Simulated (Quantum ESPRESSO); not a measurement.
# LaIn (Pm-3m) in Quantum ESPRESSO: reference runs, part 2 of 2

Quantum ESPRESSO 7.5. The steps go on from the part before.

### 3 Single point, PBE (atoms moved at random, drawn with an rms of 0.05 Å)

pw.in reads:

```
&CONTROL
  calculation = 'scf'
  prefix = 'pwscf'
  outdir = './tmp'
  pseudo_dir = './pseudo'
  tprnfor = .true.
  tstress = .true.
  disk_io = 'nowf'
/
&SYSTEM
  ibrav = 0
  nat = 2
  ntyp = 2
  ecutwfc = 55
  ecutrho = 440
  nbnd = 19
  occupations = 'smearing'
  smearing = 'fd'
  degauss = 0.00367493
/
&ELECTRONS
  conv_thr = 4d-10
  electron_maxstep = 120
  mixing_beta = 0.5
/
ATOMIC_SPECIES
La   138.9055 La.paw.z_11.atompaw.wentzcovitch.v1.2.upf
In   114.8180 In.pbe-dn-rrkjus_psl.0.2.2.UPF
CELL_PARAMETERS angstrom
   3.9540772400    0.0000000000    0.0000000000
   0.0000000000    3.9540772400    0.0000000000
   0.0000000000    0.0000000000    3.9540772400
ATOMIC_POSITIONS crystal
La     0.5037270000    0.5153480000    0.5158580000
In     0.0042840000   -0.0054790000   -0.0064880000
K_POINTS automatic
7 7 7 0 0 0
```

Potentials or basis: SSSP 1.3 efficiency PBE.

Started as:

```
OMP_NUM_THREADS=1 pw.x -in pw.in > pw.out
```

pw.out:

```text
This program is part of the open-source Quantum ESPRESSO suite
     for quantum simulation of materials; please cite
         "P. Giannozzi et al., J. Phys.:Condens. Matter 21 395502 (2009);
         "P. Giannozzi et al., J. Phys.:Condens. Matter 29 465901 (2017);
         "P. Giannozzi et al., J. Chem. Phys. 152 154105 (2020);
     in publications or presentations arising from this work. More details at

     file La.paw.z_11.atompaw.wentzcovitch.v1.2.upf: wavefunction(s)  6S 0P 5D 0D 4F 0F renormalized
     file In.pbe-dn-rrkjus_psl.0.2.2.UPF: wavefunction(s)  5S renormalized

     G-vector sticks info
     --------------------
     sticks:   dense  smooth     PW     G-vecs:    dense   smooth      PW
     Sum        1941     973    293                65117    22983    3743

     Using Slab Decomposition

     bravais-lattice index     =            0
     lattice parameter (alat)  =       7.4721  a.u.
     unit-cell volume          =     417.1882 (a.u.)^3
     number of atoms/cell      =            2
     number of atomic types    =            2
     number of electrons       =        24.00
     number of Kohn-Sham states=           19
     kinetic-energy cutoff     =      55.0000  Ry
     charge density cutoff     =     440.0000  Ry
     scf convergence threshold =      4.0E-10
     mixing beta               =       0.5000
     number of iterations used =            8  plain     mixing
     Exchange-correlation= PBE
                           (   1   4   3   4   0   0   0)

     celldm(1)=   7.472123  celldm(2)=   0.000000  celldm(3)=   0.000000
     celldm(4)=   0.000000  celldm(5)=   0.000000  celldm(6)=   0.000000

     crystal axes: (cart. coord. in units of alat)
               a(1) = (   1.000000   0.000000   0.000000 )
               a(2) = (   0.000000   1.000000   0.000000 )
               a(3) = (   0.000000   0.000000   1.000000 )

     reciprocal axes: (cart. coord. in units 2 pi/alat)
               b(1) = (  1.000000  0.000000  0.000000 )
               b(2) = (  0.000000  1.000000  0.000000 )
               b(3) = (  0.000000  0.000000  1.000000 )

     PseudoPot. # 1 for La read from file:
     La.paw.z_11.atompaw.wentzcovitch.v1.2.upf
     Pseudo is Projector augmented-wave + core cor, Zval = 11.0
     Generated using ATOMPAW code
     Shape of augmentation charge: BESSEL
     Using radial grid of 1101 points,  8 beta functions with:
                l(1) =   0
                l(2) =   0
                l(3) =   1
                l(4) =   1
                l(5) =   2
                l(6) =   2
                l(7) =   3
                l(8) =   3
     Q(r) pseudized with 0 coefficients

     PseudoPot. # 2 for In read from file:
     In.pbe-dn-rrkjus_psl.0.2.2.UPF
     Pseudo is Ultrasoft + core correction, Zval = 13.0
     Generated using "atomic" code by A. Dal Corso  v.5.0.99 svn rev. 10869
     Using radial grid of 1241 points,  6 beta functions with:
                l(1) =   0
                l(2) =   0
                l(3) =   1
                l(4) =   1
                l(5) =   2
                l(6) =   2
     Q(r) pseudized with 0 coefficients

     atomic species   valence    mass     pseudopotential
     La               11.00   138.90550     La( 1.00)
     In               13.00   114.81800     In( 1.00)

     No symmetry found

   Cartesian axes

     site n.     atom                  positions (alat units)
         1        La     tau(   1) = (   0.5037270   0.5153480   0.5158580  )
         2        In     tau(   2) = (   0.0042840  -0.0054790  -0.0064880  )

     number of k points=   172  Fermi-Dirac smearing, width (Ry)=  0.0037

     Number of k-points >= 100: set verbosity='high' to print them.

     Dense  grid:    65117 G-vectors     FFT dimensions: (  50,  50,  50)

     Smooth grid:    22983 G-vectors     FFT dimensions: (  36,  36,  36)

     Initial potential from superposition of free atoms

     starting charge      23.9878, renormalised to      24.0000

     negative rho (up, down):  5.933E-05 0.000E+00
     Starting wfcs are   41 randomized atomic wfcs

     Self-consistent Calculation

     iteration #  1     ecut=    55.00 Ry     beta= 0.50
     Davidson diagonalization with overlap
     ethr =  1.00E-02,  avg # of iterations =  1.0

     Threshold (ethr) on eigenvalues was too large:
     Diagonalizing with lowered threshold

     Davidson diagonalization with overlap
     ethr =  8.51E-05,  avg # of iterations =  5.6

     negative rho (up, down):  9.971E-05 0.000E+00

     total energy              =    -603.12919389 Ry
     estimated scf accuracy    <       0.02489809 Ry

     iteration #  2     ecut=    55.00 Ry     beta= 0.50
     Davidson diagonalization with overlap
     ethr =  1.04E-04,  avg # of iterations =  2.8

     negative rho (up, down):  1.589E-04 0.000E+00

     total energy              =    -603.14155475 Ry
     estimated scf accuracy    <       0.00285473 Ry

     iteration #  3     ecut=    55.00 Ry     beta= 0.50
     Davidson diagonalization with overlap
     c_bands:  1 eigenvalues not converged
     c_bands:  2 eigenvalues not converged
     c_bands:  2 eigenvalues not converged
     c_bands:  3 eigenvalues not converged
     c_bands:  1 eigenvalues not converged
     c_bands:  1 eigenvalues not converged
[... 12 lines left out ...]
     c_bands:  1 eigenvalues not converged
     c_bands:  1 eigenvalues not converged
     ethr =  1.19E-05,  avg # of iterations = 12.4

     negative rho (up, down):  1.671E-04 0.000E+00

     total energy              =    -603.14548848 Ry
     estimated scf accuracy    <       0.00073178 Ry

     iteration #  4     ecut=    55.00 Ry     beta= 0.50
     Davidson diagonalization with overlap
     c_bands:  2 eigenvalues not converged
     c_bands:  2 eigenvalues not converged
     c_bands:  1 eigenvalues not converged
     c_bands:  1 eigenvalues not converged
     c_bands:  2 eigenvalues not converged
     c_bands:  1 eigenvalues not converged
[... 50 lines left out ...]
     c_bands:  1 eigenvalues not converged
     c_bands:  1 eigenvalues not converged
     ethr =  3.05E-06,  avg # of iterations = 14.8

     negative rho (up, down):  1.576E-04 0.000E+00

     total energy              =    -603.14656442 Ry
     estimated scf accuracy    <       0.00014143 Ry

     iteration #  5     ecut=    55.00 Ry     beta= 0.50
     Davidson diagonalization with overlap
     c_bands:  1 eigenvalues not converged
     c_bands:  1 eigenvalues not converged
     c_bands:  1 eigenvalues not converged
     c_bands:  2 eigenvalues not converged
     c_bands:  1 eigenvalues not converged
     c_bands:  2 eigenvalues not converged
[... 25 lines left out ...]
     c_bands:  1 eigenvalues not converged
     c_bands:  1 eigenvalues not converged
     ethr =  5.89E-07,  avg # of iterations = 12.3

     negative rho (up, down):  1.514E-04 0.000E+00

     total energy              =    -603.14669174 Ry
     estimated scf accuracy    <       0.00003116 Ry

     iteration #  6     ecut=    55.00 Ry     beta= 0.50
     Davidson diagonalization with overlap
     c_bands:  2 eigenvalues not converged
     c_bands:  1 eigenvalues not converged
     c_bands:  1 eigenvalues not converged
     c_bands:  1 eigenvalues not converged
     c_bands:  2 eigenvalues not converged
     ethr =  1.30E-07,  avg # of iterations =  6.1

     negative rho (up, down):  1.504E-04 0.000E+00

     total energy              =    -603.14669896 Ry
     estimated scf accuracy    <       0.00000186 Ry

     iteration #  7     ecut=    55.00 Ry     beta= 0.50
     Davidson diagonalization with overlap
     ethr =  7.76E-09,  avg # of iterations =  6.0

     negative rho (up, down):  1.490E-04 0.000E+00

     total energy              =    -603.14670064 Ry
     estimated scf accuracy    <       0.00000084 Ry

     iteration #  8     ecut=    55.00 Ry     beta= 0.50
     Davidson diagonalization with overlap
     ethr =  3.50E-09,  avg # of iterations =  3.7

     negative rho (up, down):  1.481E-04 0.000E+00

     total energy              =    -603.14670091 Ry
     estimated scf accuracy    <       0.00000005 Ry

     iteration #  9     ecut=    55.00 Ry     beta= 0.50
     Davidson diagonalization with overlap
     ethr =  2.12E-10,  avg # of iterations =  6.1

     negative rho (up, down):  1.482E-04 0.000E+00

     total energy              =    -603.14670097 Ry
     estimated scf accuracy    <          8.9E-09 Ry

     iteration # 10     ecut=    55.00 Ry     beta= 0.50
     Davidson diagonalization with overlap
     ethr =  3.72E-11,  avg # of iterations =  4.9

     negative rho (up, down):  1.481E-04 0.000E+00

     total energy              =    -603.14670097 Ry
     estimated scf accuracy    <          3.0E-09 Ry

     iteration # 11     ecut=    55.00 Ry     beta= 0.50
     Davidson diagonalization with overlap
     ethr =  1.25E-11,  avg # of iterations =  2.7

     negative rho (up, down):  1.481E-04 0.000E+00

     total energy              =    -603.14670098 Ry
     estimated scf accuracy    <          4.2E-10 Ry

     iteration # 12     ecut=    55.00 Ry     beta= 0.50
     Davidson diagonalization with overlap
     ethr =  1.77E-12,  avg # of iterations =  5.8

     negative rho (up, down):  1.481E-04 0.000E+00

     End of self-consistent calculation

     Number of k-points >= 100: set verbosity='high' to print the bands.

     the Fermi energy is    10.9234 ev

!    total energy              =    -603.14670098 Ry
     estimated scf accuracy    <          7.2E-11 Ry
     smearing contrib. (-TS)   =      -0.00076270 Ry
     internal energy E=F+TS    =    -603.14593828 Ry

     The total energy is F=E-TS. E is the sum of the following terms:
     one-electron contribution =     -51.77646008 Ry
     hartree contribution      =      43.76721317 Ry
     xc contribution           =     -60.79848733 Ry
     ewald contribution        =    -140.73784071 Ry
     one-center paw contrib.   =    -393.60036333 Ry

     convergence has been achieved in  12 iterations

     negative rho (up, down):  1.481E-04 0.000E+00

     Forces acting on atoms (cartesian axes, Ry/au):

     atom    1 type  1   force =     0.00020219   -0.00755595   -0.00810142
     atom    2 type  2   force =    -0.00020219    0.00755595    0.00810142

     Total force =     0.015669     Total SCF correction =     0.000009

     Computing stress (Cartesian axis) and pressure

     negative rho (up, down):  1.481E-04 0.000E+00
          total   stress  (Ry/bohr**3)                   (kbar)     P=        5.44
   0.00003840  -0.00000027  -0.00000029            5.65       -0.04       -0.04
  -0.00000027   0.00003644   0.00001068           -0.04        5.36        1.57
  -0.00000029   0.00001068   0.00003613           -0.04        1.57        5.32

=------------------------------------------------------------------------------=
   JOB DONE.
=------------------------------------------------------------------------------=
```

Wall time 4.7 min (1 thread of Arm Neoverse V1, shared host); peak memory 0.79 GiB.

What came out:

| Quantity | Value |
| --- | --- |
| Free energy | -8206.2289 eV |
| Pressure | 0.5 GPa |
| Largest force | 0.285 eV/Å |
| Band gap on the k mesh | none (metal or under the smearing width) |

Forces in eV/Å, atoms in the order of the input:
```
La   0.005 -0.194 -0.208
In  -0.005  0.194  0.208
```

Stress tensor (GPa, compression positive):
```
0.56 0.00 0.00
0.00 0.54 0.16
0.00 0.16 0.53
```

Levels at points of the mesh, in eV from the Fermi level:
| k point | band 8 | band 9 | band 10 | band 11 | band 12 | band 13 | band 14 | band 15 | band 16 | band 17 |
| --- | --- | --- | --- | --- | --- | --- | --- | --- | --- | --- |
| (0.00, 0.00, 0.00) | -14.16 | -14.16 | -6.95 | -0.48 | -0.46 | 1.44 | 1.44 | 1.45 | 1.75 | 1.76 |
